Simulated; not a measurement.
# CuI: how well frozen cores do

Aim: solve CuI at one geometry with all-electron LAPW, frozen-core PAW and all-electron PAW on datasets made for the crystal, and see where they agree.

Computed with an electronic-structure code (DFT PBE, scalar-relativistic, unless a step's input says otherwise).

## (1) Starting point

It takes space group P6_3mc (No. 186, hexagonal). The conventional cell has a = 4.310 Å, b = 4.310 Å, c = 7.090 Å, α = 90.00°, β = 90.00°, γ = 120.00°. Cu (site symmetry 3m) is surrounded by 4 I at 2.62 to 2.73 Å. I (site symmetry 3m) is surrounded by 4 Cu at 2.62 to 2.73 Å.

Structure file:

```
CELL_PARAMETERS angstrom
4.31000 0.00000 0.00000
-2.15500 3.73257 0.00000
0.00000 0.00000 7.09000
ATOMIC_POSITIONS crystal
Cu 0.33333 0.66667 0.00000
Cu 0.66667 0.33333 0.50000
I 0.33333 0.66667 0.38500
I 0.66667 0.33333 0.88500
```

The structure is an experimental refinement, used without relaxation.

Atoms are numbered in the order of the input: Cu1, Cu2, I3, I4.

## (2) All-electron LAPW

input.yaml reads:

```yaml
crystal:
  lattice:
    - [4.3100002207, 0.0, 0.0]
    - [-2.1550001104, 3.7325696814, 0.0]
    - [0.0, 0.0, 7.09]
  atoms:
    - { symbol: Cu, position: [0.3333333333, 0.6666666667, 0.0] }
    - { symbol: Cu, position: [0.6666666667, 0.3333333333, 0.5] }
    - { symbol: I, position: [0.3333333333, 0.6666666667, 0.385] }
    - { symbol: I, position: [0.6666666667, 0.3333333333, 0.885] }
kpoints:
  mp_grid: { grid: [11, 11, 6] }
  band_path:
    path:
      - [0.0, 0.0, 0.0]
      - [0.5, 0.0, 0.0]
      - [0.3333333333, 0.3333333333, 0.0]
      - [0.0, 0.0, 0.0]
      - [0.0, 0.0, 0.5]
      - [0.5, 0.0, 0.5]
      - [0.3333333333, 0.3333333333, 0.5]
      - [0.0, 0.0, 0.5]
      - [0.5, 0.0, 0.5]
    npoints: 14
scf:
  occupations: { method: fermi_dirac, width: 0.03 }
hamiltonian:
  xc: pbe
  pseudopotentials: { kind: all_electron, lapw: { basis_error: 0.001 } }
output:
  forces: true
  stress: true
  eigenvalues: true
  fatbands: true
  populations: true
  dos: { projected: true, de: 0.2, e_range: [-14, 8] }
```

The run is started by

```bash
dft run input.yaml --threads 1 --pin off --max-ram 4096MiB --backend cpu --events-out ev --progress --plain --runs-dir out
```

What it wrote:

```text
Cu: projections on atomic orbitals take those of the free atom 1s2 2s2 2p6 3s2 3p6 3d10 4s1, of charge +0.00 (hamiltonian.pseudopotentials.projection_atoms)
I: projections on atomic orbitals take those of the free atom 1s2 2s2 2p6 3s2 3p6 3d10 4s2 4p6 4d10 5s2 5p5, of charge +0.00 (hamiltonian.pseudopotentials.projection_atoms)
LAPW: plane waves up to 8.641 Å⁻¹, error target 1.0e-3 eV per atom; small_component_spin mean_spin; Cu in spheres of 1.297 Å, 19 of its electrons in bands, Dirac shells []; I in spheres of 1.321 Å, 25 of its electrons in bands, Dirac shells []
Engine: dft
Pseudopotentials: kind: all_electron
Pseudopotential: Cu, LAPW, valence charge 19, Koelling and Harmon's equation, gaussian nucleus
Pseudopotential: I, LAPW, valence charge 25, Koelling and Harmon's equation, gaussian nucleus
Functional definition: PBE
  parameter kappa = 0.804
  parameter beta = 0.06672455060314922
  exchange = pbe_x(kappa = kappa, mu = beta*pi^2/3)
  correlation = pbe_c(beta = beta)
Crystal: 4 atoms, lattice volume = 114.059 Å³
Basis set: ecut = 284.4524807182366 eV, 1237 PW (Γ), exchange–correlation at level 2
Bands: 53, of which v1, the nominal top of the filled ones, is band 44 counted from 1 (43 counted from 0)
Symmetry: 12 space group operations
Space group: P63mc (ITA 186), of the structure as read, at distance tolerance 4.8e-5 Å
k-points: 64 of 726 (time reversal used)
Non-local potential: Cu, projectors of the file, none
Non-local potential: I, projectors of the file, none
Initial density: superposition of atomic densities (chi_scale 0.1, normalization cell, long waves kept (reshape's long-wave potential 0.00 eV rms))
Initial wavefunctions: plane waves of lowest kinetic energy (no species holds an atomic orbital)
Functional: x = pbe(κ = 0.804, μ = 0.2195149727645171), c = pbe(β = 0.06672455060314922)
iter 1 solved again at ethr=3.28e-4 eV; its pass at ethr=1.00e-1 eV (dr2=2.89e-1 eV) is discarded
SCF iter   1: F=—  HF=-477353.299969 eV  |F-HF|=—  |Δ(HF+E_count)|=         —  Δρ=1.62e-2  dr2=2.91e-1  ethr=3.28e-4  ⟨swp⟩=2.7  Hψ=22711  notcnv=0
preconditioner: auto → Resta (q_TF=auto, 2.613 Å⁻¹)  ε∞=6.7  [insulator: Δε(μ)=0.443 eV  Ē_g=8.750 eV  σ=0.030 eV  W_gap=1.00  n_scr=34 (ndim 8)  ℏωp=20.9 eV  f_vac=0.215  D(μ)=0.00/eV (n_scr^D=0)  ε∞_Penn≈6.7]
SCF iter   2: F=—  HF=-477353.865224 eV  |F-HF|=—  |Δ(HF+E_count)|=   5.65e-1  Δρ=1.12e-2  dr2=2.55e-1  ethr=3.28e-4  ⟨swp⟩=3.0  Hψ=11838  notcnv=0
SCF iter   3: F=—  HF=-477352.968805 eV  |F-HF|=—  |Δ(HF+E_count)|=   8.96e-1  Δρ=7.07e-3  dr2=7.37e-2  ethr=2.89e-4  ⟨swp⟩=3.0  Hψ=10909  notcnv=0
SCF iter   4: F=—  HF=-477352.896895 eV  |F-HF|=—  |Δ(HF+E_count)|=   7.19e-2  Δρ=2.98e-3  dr2=1.19e-2  ethr=8.37e-5  ⟨swp⟩=3.0  Hψ=10881  notcnv=0
iter 5 solved again at ethr=1.02e-6 eV; its pass at ethr=1.35e-5 eV (dr2=8.95e-4 eV) is discarded
SCF iter   5: F=—  HF=-477352.891759 eV  |F-HF|=—  |Δ(HF+E_count)|=         —  Δρ=6.58e-4  dr2=8.92e-4  ethr=1.02e-6  ⟨swp⟩=2.0  Hψ=16720  notcnv=0
the basis was enlarged: its passes take 237.9 KiB over the memory plan, 1 of 1 planned eigensolver slots
SCF iter   6: F=—  HF=-477352.892497 eV  |F-HF|=—  |Δ(HF+E_count)|=   7.38e-4  Δρ=2.80e-4  dr2=2.03e-4  ethr=1.01e-6  ⟨swp⟩=3.0  Hψ=10580  notcnv=0
SCF iter   7: F=—  HF=-477352.892546 eV  |F-HF|=—  |Δ(HF+E_count)|=   4.93e-5  Δρ=1.82e-4  dr2=7.96e-5  ethr=2.31e-7  ⟨swp⟩=3.0  Hψ=9899  notcnv=0
SCF iter   8: F=—  HF=-477352.892618 eV  |F-HF|=—  |Δ(HF+E_count)|=   7.17e-5  Δρ=4.19e-5  dr2=4.37e-6  ethr=9.05e-8  ⟨swp⟩=3.0  Hψ=10632  notcnv=0
SCF iter   9: F=—  HF=-477352.892625 eV  |F-HF|=—  |Δ(HF+E_count)|=   6.45e-6  Δρ=1.31e-5  dr2=2.68e-7  ethr=4.97e-9  ⟨swp⟩=3.0  Hψ=10771  notcnv=0
SCF iter  10: F=—  HF=-477352.892625 eV  |F-HF|=—  |Δ(HF+E_count)|=   7.89e-7  Δρ=4.25e-6  dr2=3.28e-8  ethr=3.04e-10  ⟨swp⟩=3.0  Hψ=10788  notcnv=0
SCF iter  11: F=-477352.892625 eV  HF=-477352.892625 eV  |F-HF|=0.00e0  |Δ(HF+E_count)|=   1.78e-8  Δρ=1.07e-6  dr2=2.56e-9  ethr=3.72e-11  ⟨swp⟩=3.0  Hψ=10868  notcnv=0
SCF 1 converged in 11 iterations: F = -477352.892625 eV  dr2 = 2.56e-9
NSCF: frozen V_eff on 113 k-points
SCF converged after 11 iterations
Free energy (F): -477352.892625 eV
Harris-Foulkes:  -477352.892625 eV  (|F-HF|=0.00e0)
Internal energy: -477352.892625 eV  (E = F + TS)
E sigma→0 (E₀):  -477352.892625 eV
Fermi energy:    9.526427 eV
--- Per-component energies (eV) ---
  E_band       = -3709.036115
  E_kinetic    = 501502.428619
  E_xc         = -13563.647200
  E_electrostatic = -965291.674045  (all electrons and nuclei)
  E_smearing   = -0.000000  (= −TS)
  E_closure    = 0.000000  (closes the sum)
  E_atoms      = -477341.821958  (free atoms, spherical and without spin; not in F)
  Σ components = -477352.892625   (vs F -477352.892625, Δ=0.00e0)
  Basis errors (estimates in eV, not in F): energy 4.5e-4 per atom: plane waves 4.0e-4 (2.4e-4 summed), levels above the bands 6.0e-107, relativity 7.0e-8, radial functions 4.4e-5, core shells 1.0e-8; eigenvalues (radial functions only) 9.6e-7; not estimated: angular momenta, meshes, grids; target (lapw.basis_error) 1.0e-3; muffin-tin radii Cu 1.297 Å, I 1.321 Å
--- Forces (eV/Å), atoms counted from 1 ---
  atom   1  Cu    -0.00000000    -0.00000000     0.14632329
  atom   2  Cu     0.00000000     0.00000000     0.14632329
  atom   3  I     -0.00000000    -0.00000000    -0.14632499
  atom   4  I      0.00000000     0.00000000    -0.14632499
  max |Σ_I F_I| component: 3.41e-6 eV/Å
--- Stress (GPa, compression-positive) ---
       -0.115313      -0.000000       0.000000
       -0.000000      -0.115313       0.000000
        0.000000       0.000000      -0.983632
  P = ⅓ Tr σ = -0.4048 GPa (-4.048 kbar)
--- Band table (eV; the first three rows and the last of 64) ---
  k-point 0: bands = ["-166.9705", "-166.9705", "-113.9641", "-113.9641", "-113.9641", "-113.9641", "-113.9569", "-113.9569", "-102.4682", "-102.4682", "-59.8891", "-59.8891", "-59.8890", "-59.8890", "-59.8730", "-59.8729", "-36.7581", "-36.7581", "-36.7581", "-36.7581", "-36.7488", "-36.7487", "-36.7485", "-36.7485", "-36.7482", "-36.7482", "-4.9815", "-4.4791", "3.5743", "5.2946", "5.2946", "5.3442", "5.3442", "5.5179", "7.1229", "7.1229", "7.2285", "7.2285", "7.2848", "8.3587", "8.3587", "8.7915", "8.9547", "8.9547", "10.0565", "10.8377", "13.8148", "13.8148", "13.9657", "14.8791", "14.8791", "16.6377", "17.0187"]
  k-point 1: bands = ["-166.9705", "-166.9705", "-113.9641", "-113.9641", "-113.9641", "-113.9641", "-113.9569", "-113.9569", "-102.4682", "-102.4682", "-59.8891", "-59.8891", "-59.8890", "-59.8890", "-59.8730", "-59.8729", "-36.7581", "-36.7581", "-36.7581", "-36.7581", "-36.7488", "-36.7487", "-36.7485", "-36.7485", "-36.7482", "-36.7482", "-4.9512", "-4.5168", "3.6904", "5.2969", "5.2969", "5.3398", "5.3398", "5.3691", "7.1321", "7.1321", "7.2240", "7.2240", "7.3393", "8.3934", "8.3934", "8.4973", "8.9093", "8.9093", "10.4631", "10.8865", "13.7852", "13.8499", "13.8499", "14.7527", "14.7527", "16.1768", "17.0503"]
  k-point 2: bands = ["-166.9705", "-166.9705", "-113.9641", "-113.9641", "-113.9641", "-113.9641", "-113.9569", "-113.9569", "-102.4682", "-102.4682", "-59.8891", "-59.8891", "-59.8891", "-59.8891", "-59.8730", "-59.8730", "-36.7581", "-36.7581", "-36.7581", "-36.7581", "-36.7488", "-36.7487", "-36.7484", "-36.7484", "-36.7482", "-36.7482", "-4.8663", "-4.6162", "4.0148", "4.9781", "5.3038", "5.3038", "5.3285", "5.3285", "7.1558", "7.1558", "7.2094", "7.2094", "7.4961", "8.0761", "8.4920", "8.4920", "8.7897", "8.7897", "11.0202", "11.0228", "13.6853", "13.9679", "13.9679", "14.4707", "14.4707", "15.2126", "17.2639"]
  k-point 63: bands = ["-166.9705", "-166.9705", "-113.9641", "-113.9641", "-113.9641", "-113.9641", "-113.9569", "-113.9569", "-102.4682", "-102.4682", "-59.8891", "-59.8891", "-59.8891", "-59.8891", "-59.8730", "-59.8730", "-36.7580", "-36.7580", "-36.7579", "-36.7579", "-36.7486", "-36.7486", "-36.7484", "-36.7484", "-36.7482", "-36.7482", "-4.3246", "-4.3246", "3.6683", "3.6683", "4.6340", "4.6340", "5.5095", "5.5095", "7.0645", "7.0645", "7.2330", "7.2330", "7.3488", "7.3488", "7.4888", "7.4888", "7.9236", "7.9236", "12.1538", "12.1538", "14.0507", "14.0507", "14.5712", "14.5712", "16.4835", "16.4835", "17.3652"]
--- Löwdin populations: 4 sites ---
  site symbol       q [e]
     0     Cu     28.5518
     1     Cu     28.5518
     2      I     53.2793
     3      I     53.2793
  spilling = 0.002060 (of n_electrons = 164.000000)
```

Wall time 4 min (1 thread of Intel Xeon Platinum 8488C (Sapphire Rapids), shared host); peak memory 0.84 GiB.

This run gives: pressure -0.40 GPa; gap 1.10 eV, direct at Γ; largest force 0.146 eV/Å.

At the corners of the path (eV, zero at the valence-band top):

```csv
point,band 41,band 42,band 43,band 44,band 45,band 46,band 47
Γ,-0.60,-0.16,0.00,0.00,1.10,1.88,4.86
M,-1.50,-1.42,-0.91,-0.76,2.64,2.85,4.07
K,-1.51,-1.27,-1.22,-1.22,3.52,4.25,4.25
Γ,-0.60,-0.16,0.00,0.00,1.10,1.88,4.86
A,-0.32,-0.32,-0.32,-0.32,2.20,2.20,5.23
L,-1.11,-1.11,-1.10,-1.10,2.54,2.54,3.90
H,-1.49,-1.49,-1.03,-1.03,3.22,3.22,5.15
A,-0.32,-0.32,-0.32,-0.32,2.20,2.20,5.23
L,-1.11,-1.11,-1.10,-1.10,2.54,2.54,3.90
```

States per cell in windows of 1 eV (zero at the valence-band top; grid of 0.20 eV, so sharp peaks spill over the borders):

```
from  to  total  Cu 3d  I 5p  Cu 4s
 -10  -9   0.00   0.00  0.00   0.00
  -9  -8   0.00   0.00  0.00   0.00
  -8  -7   0.00   0.00  0.00   0.00
  -7  -6   0.00   0.00  0.00   0.00
  -6  -5   2.99   0.12  2.17   0.65
  -5  -4   3.04   0.44  2.37   0.16
  -4  -3   5.97   1.75  4.13   0.03
  -3  -2   0.03   0.03  0.00   0.00
  -2  -1  16.62  15.26  0.99   0.11
  -1   0   3.36   2.17  1.09   0.02
   0   1   0.00   0.00  0.00   0.00
   1   2   0.07   0.00  0.01   0.04
   2   3   2.23   0.03  0.38   1.04
   3   4   1.78   0.02  0.33   0.74
   4   5   3.51   0.03  0.20   0.35
   5   6   3.20   0.02  0.09   0.13
```

[end of part 1 of 3]
